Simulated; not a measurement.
**K2BrCl: a listed cell, distorted in several ways**

How do energy, forces, pressure and gap of K2BrCl change under moves of single atoms, swapped elements? Each case is one self-consistent run.

Program: an electronic-structure code. Level of theory: DFT PBEsol, scalar-relativistic, plane waves, PAW. These are calculated values, not measurements.

## 1. The structure to begin with

It takes space group R-3m (No. 166, trigonal). Conventional cell: a = 4.561 Å, b = 4.561 Å, c = 22.399 Å, α = 90.00°, β = 90.00°, γ = 120.00°. K (site symmetry 3m) is surrounded by 3 Cl at 3.18 Å and 3 Br at 3.28 Å. Around Br (site symmetry -3m) lie 6 K at 3.28 Å. Around Cl (site symmetry -3m) lie 6 K at 3.18 Å.

As a file:

```
CELL_PARAMETERS angstrom
2.28063 1.31672 7.46643
-2.28063 1.31672 7.46643
0.00000 -2.63345 7.46643
ATOMIC_POSITIONS crystal
K 0.74619 0.74619 0.74619
K 0.25381 0.25381 0.25381
Br 0.50000 0.50000 0.50000
Cl 0.00000 0.00000 0.00000
```

The structure comes from the Materials Project (structure only).

## 2. One atom moved

Against the listed cell: atom 2 (K) moved by 0.09 Å.

Contents of input.yaml:

```yaml
crystal:
  lattice:
    - [2.280633392, 1.3167243028, 7.4664346505]
    - [-2.280633392, 1.3167243028, 7.4664346505]
    - [0.0, -2.6334486056, 7.4664346505]
  atoms:
    - { symbol: K, position: [0.74619069, 0.74619069, 0.74619069] }
    - { symbol: K, position: [0.2454492338, 0.27547598, 0.2466100488] }
    - { symbol: Br, position: [0.5, 0.5, 0.5] }
    - { symbol: Cl, position: [0.0, 0.0, 0.0] }
basis:
  ecutwfc: 420
kpoints:
  mp_grid: { grid: [6, 6, 6] }
hamiltonian:
  xc: pbesol
scf:
  occupations: { method: gaussian, width: 0.02 }
output:
  forces: true
  stress: true
  eigenvalues: true
```

Standard output, cut to the lines that bear on the results:

```text
Warning: RAYON_NUM_THREADS=1 ignored (pool sized by the plan → 1); use --threads N
[...]
Pseudopotentials: kind: paw
Pseudopotential: K, paw, valence charge 9, recommended cutoff 420 eV (normal), K.paw
Pseudopotential: Br, paw, valence charge 7, recommended cutoff 420 eV (normal), Br.paw
Pseudopotential: Cl, paw, valence charge 7, recommended cutoff 420 eV (normal), Cl.paw
Functional definition: PBEsol
[...]
Crystal: 4 atoms, lattice volume = 134.529 Å³
Basis set: ecut = 420 eV, 2671 PW (Γ), FFT grids on a1−a3, a2−a3, a3, exchange–correlation on 64×64×108 points (8 copies of the dense FFT grid, shifted against one another)
Bands: 20, of which v1, the nominal top of the filled ones, is band 16 counted from 1 (15 counted from 0)
Symmetry: 1 space group operations
Space group: P1 (ITA 1), of the structure as read, at distance tolerance 5.1e-5 Å
k-points: 112 of 216 (time reversal used)
[...]
SCF iter   1: F=—  HF=-6836.707269 eV  |F-HF|=—  |Δ(HF+E_count)|=         —  Δρ=2.77e-3  dr2=1.40e-2  ethr=1.77e-3  ⟨swp⟩=9.6  Hψ=14482  notcnv=0
[...]
SCF iter   6: F=-6836.702453 eV  HF=-6836.702453 eV  |F-HF|=5.54e-8  |Δ(HF+E_count)|=   1.05e-6  Δρ=3.90e-6  dr2=2.84e-8  ethr=3.13e-10  ⟨swp⟩=7.1  Hψ=11171  notcnv=0
[...]
SCF converged after 6 iterations
Free energy (F): -6836.702453 eV
[...]
E sigma→0 (E₀):  -6836.702453 eV
Fermi energy:    3.297462 eV
[...]
--- Forces (eV/Å), atoms counted from 1 ---
  atom   1  K     -0.00409901     0.00217510     0.03616519
  atom   2  K      0.07937034    -0.04239330    -0.08705497
  atom   3  Br    -0.03114613     0.01617295     0.02140743
  atom   4  Cl    -0.04412211     0.02404446     0.02948274
[...]
--- Stress (GPa, compression-positive) ---
       -0.417219      -0.003925      -0.022746
       -0.003925      -0.422774       0.014129
       -0.022746       0.014129      -0.428574
  P = ⅓ Tr σ = -0.4229 GPa (-4.229 kbar)
--- Band table (eV; the first three rows and the last of 112) ---
  k-point 0: bands = ["-26.4892", "-26.4802", "-11.6000", "-11.2408", "-10.0353", "-10.0332", "-10.0257", "-10.0254", "-10.0246", "-9.7938", "-0.3131", "0.3014", "0.3157", "0.8862", "1.0933", "1.1087", "5.4862", "7.7470", "8.7605", "8.7668"]
[...]
```

Run time: 13 s. Hardware: 1 thread of an x86-64 CPU, shared host; peak memory 0.57 GiB.

## 3. Substitution of an element: K → Li, first probe

Against the listed cell: Li takes all sites of K, and lengths are scaled by 0.857 as a first guess of the size; strain xx, yy, zz, yz, xz, xy = +0.1, +0.1, +0.1, +0.0, +0.0, +0.0 %.

Contents of input.yaml:

```yaml
crystal:
  lattice:
    - [1.9558034317, 1.1291836378, 6.4029925033]
    - [-1.9558034317, 1.1291836378, 6.4029925033]
    - [0.0, -2.2583672755, 6.4029925033]
  atoms:
    - { symbol: Li, position: [0.74619069, 0.74619069, 0.74619069] }
    - { symbol: Li, position: [0.25380931, 0.25380931, 0.25380931] }
    - { symbol: Br, position: [0.5, 0.5, 0.5] }
    - { symbol: Cl, position: [0.0, 0.0, 0.0] }
basis:
  ecutwfc: 420
kpoints:
  mp_grid: { grid: [6, 6, 6] }
hamiltonian:
  xc: pbesol
scf:
  occupations: { method: gaussian, width: 0.1 }
output:
  forces: true
  stress: true
  eigenvalues: true
```

Standard output, cut to the lines that bear on the results:

```text
[...]
SCF converged after 6 iterations
Free energy (F): -4209.864695 eV
[...]
E sigma→0 (E₀):  -4209.864695 eV
Fermi energy:    3.469567 eV
[...]
--- Forces (eV/Å), atoms counted from 1 ---
  atom   1  Li    -0.00000000    -0.00000000    -0.00831356
  atom   2  Li     0.00000000     0.00000000     0.00831356
  atom   3  Br    -0.00000000     0.00000000    -0.00000000
  atom   4  Cl     0.00000000     0.00000000    -0.00000000
[...]
--- Stress (GPa, compression-positive) ---
       -3.557933       0.000000       0.000000
        0.000000      -3.557933      -0.000000
        0.000000      -0.000000      -3.653774
  P = ⅓ Tr σ = -3.5899 GPa (-35.899 kbar)
--- Band table (eV; the first three rows and the last of 32) ---
  k-point 0: bands = ["-42.6769", "-42.6759", "-12.2448", "-11.7597", "-1.5896", "0.2850", "0.2850", "0.8377", "1.2412", "1.2412", "5.6958", "6.7794", "9.4726", "9.4726"]
[...]
```

It took 1.3 s on 1 thread of an x86-64 CPU, shared host; peak memory 0.4 GiB.

## 4. Substitution of an element: K → Li

input.yaml: that of step 3 with these lines changed.

```diff
@@ -13,3 +13,3 @@
 kpoints:
-  mp_grid: { grid: [6, 6, 6] }
+  mp_grid: { grid: [9, 9, 9] }
 hamiltonian:
@@ -17,3 +17,3 @@
 scf:
-  occupations: { method: gaussian, width: 0.1 }
+  occupations: { method: gaussian, width: 0.02 }
 output:
```

Standard output, cut to the lines that bear on the results:

```text
Warning: RAYON_NUM_THREADS=1 ignored (pool sized by the plan → 1); use --threads N
[...]
[... 1 set-up line as earlier in the session ...]
Pseudopotential: Li, paw, valence charge 3, recommended cutoff 420 eV (normal), Li.paw
[... 3 set-up lines as earlier in the session ...]
[...]
Crystal: 4 atoms, lattice volume = 84.845 Å³
Basis set: ecut = 420 eV, 1701 PW (Γ), FFT grids on a1−a3, a2−a3, a3, exchange–correlation on 54×54×96 points (8 copies of the dense FFT grid, shifted against one another)
Bands: 14, of which v1, the nominal top of the filled ones, is band 10 counted from 1 (9 counted from 0)
Symmetry: 12 space group operations
Space group: R-3m (ITA 166), of the structure as read, at distance tolerance 4.4e-5 Å
k-points: 85 of 729
[...]
SCF iter   6: F=-4209.864894 eV  HF=-4209.864894 eV  |F-HF|=1.60e-9  |Δ(HF+E_count)|=   1.61e-7  Δρ=1.52e-6  dr2=1.65e-9  ethr=5.00e-10  ⟨swp⟩=6.1  Hψ=5705  notcnv=0
[...]
SCF converged after 6 iterations
Free energy (F): -4209.864894 eV
[...]
E sigma→0 (E₀):  -4209.864894 eV
Fermi energy:    3.468415 eV
[...]
--- Forces (eV/Å), atoms counted from 1 ---
  atom   1  Li    -0.00000000    -0.00000000    -0.00834962
  atom   2  Li     0.00000000     0.00000000     0.00834962
  atom   3  Br    -0.00000000     0.00000000     0.00000000
  atom   4  Cl     0.00000000     0.00000000     0.00000000
[...]
--- Stress (GPa, compression-positive) ---
       -3.561045       0.000000       0.000000
        0.000000      -3.561045      -0.000000
        0.000000      -0.000000      -3.653178
  P = ⅓ Tr σ = -3.5918 GPa (-35.918 kbar)
--- Band table (eV; the first three rows and the last of 85) ---
  k-point 0: bands = ["-42.6768", "-42.6758", "-12.2449", "-11.7599", "-1.5897", "0.2849", "0.2849", "0.8376", "1.2410", "1.2410", "5.6958", "6.7793", "9.4726", "9.4726"]
[...]
```

It took 2.7 s on 1 thread of an x86-64 CPU, shared host; peak memory 0.44 GiB.

## 5. A single atom displaced

What differs from the listed cell: atom 3 (Br) moved by 0.04 Å.

Contents of input.yaml:

```yaml
crystal:
  lattice:
    - [2.280633392, 1.3167243028, 7.4664346505]
    - [-2.280633392, 1.3167243028, 7.4664346505]
    - [0.0, -2.6334486056, 7.4664346505]
  atoms:
    - { symbol: K, position: [0.74619069, 0.74619069, 0.74619069] }
    - { symbol: K, position: [0.25380931, 0.25380931, 0.25380931] }
    - { symbol: Br, position: [0.5056959532, 0.5056959532, 0.4886080936] }
    - { symbol: Cl, position: [0.0, 0.0, 0.0] }
basis:
  ecutwfc: 420
kpoints:
  mp_grid: { grid: [6, 6, 6] }
hamiltonian:
  xc: pbesol
scf:
  occupations: { method: gaussian, width: 0.02 }
output:
  forces: true
  stress: true
  eigenvalues: true
```

Standard output, cut to the lines that bear on the results:

```text
Warning: RAYON_NUM_THREADS=1 ignored (pool sized by the plan → 1); use --threads N
[...]
[... 5 set-up lines as earlier in the session ...]
[...]
Crystal: 4 atoms, lattice volume = 134.529 Å³
Basis set: ecut = 420 eV, 2671 PW (Γ), FFT grids on a1−a3, a2−a3, a3, exchange–correlation on 64×64×108 points (8 copies of the dense FFT grid, shifted against one another)
Bands: 20, of which v1, the nominal top of the filled ones, is band 16 counted from 1 (15 counted from 0)
Symmetry: 2 space group operations
Space group: Cm (ITA 8), of the structure as read, at distance tolerance 5.1e-5 Å
k-points: 68 of 216 (time reversal used)
[...]
SCF iter   6: F=-6836.706484 eV  HF=-6836.706484 eV  |F-HF|=5.38e-8  |Δ(HF+E_count)|=   1.01e-6  Δρ=3.75e-6  dr2=2.61e-8  ethr=3.13e-10  ⟨swp⟩=7.1  Hψ=6787  notcnv=0
[...]
SCF converged after 6 iterations
Free energy (F): -6836.706484 eV
[...]
E sigma→0 (E₀):  -6836.706484 eV
Fermi energy:    3.270582 eV
[...]
--- Forces (eV/Å), atoms counted from 1 ---
  atom   1  K     -0.00000000     0.02720404    -0.00767210
  atom   2  K     -0.00000000     0.02441942     0.00754965
  atom   3  Br     0.00000000    -0.05584909     0.00012153
  atom   4  Cl    -0.00000000     0.00422846     0.00000289
[...]
--- Stress (GPa, compression-positive) ---
       -0.433705      -0.000000      -0.000000
       -0.000000      -0.430217      -0.006401
       -0.000000      -0.006401      -0.424120
  P = ⅓ Tr σ = -0.4293 GPa (-4.293 kbar)
--- Band table (eV; the first three rows and the last of 68) ---
  k-point 0: bands = ["-26.4846", "-26.4763", "-11.5537", "-11.2807", "-10.0298", "-10.0296", "-10.0217", "-10.0215", "-10.0214", "-9.7891", "-0.2983", "0.3618", "0.3619", "0.8775", "1.0513", "1.0516", "5.4896", "7.7439", "8.7663", "8.7667"]
[...]
```

Run time: 7.9 s. Hardware: 1 thread of an x86-64 CPU, shared host; peak memory 0.49 GiB.

## 6. All points side by side

| step | case | energy (meV/atom) | pressure (GPa) | largest force (eV/Å) | gap on the mesh (eV) |
| --- | --- | --- | --- | --- | --- |
| 2 | one atom moved | +0.0 | -0.4 | 0.13 | 4.38 |
| 4 | substitution of an element: K → Li | n/a | -3.6 | 0.01 | 4.45 |
| 5 | a single atom displaced | -1.0 | -0.4 | 0.06 | 4.44 |

Energies are counted from step 2, with the smearing taken to zero. Other atoms or functionals have another zero of energy (n/a). 

What this shows: Among the distorted cells of the listed formula and level the largest force, 0.13 eV/Å, acts on K2 in step 2. Among the distorted cells of the listed formula and level the gap runs from 4.38 eV to 4.44 eV.

These are semilocal Kohn-Sham gaps, which aren't the measured quantity. Such gaps usually fall short of the measured ones.
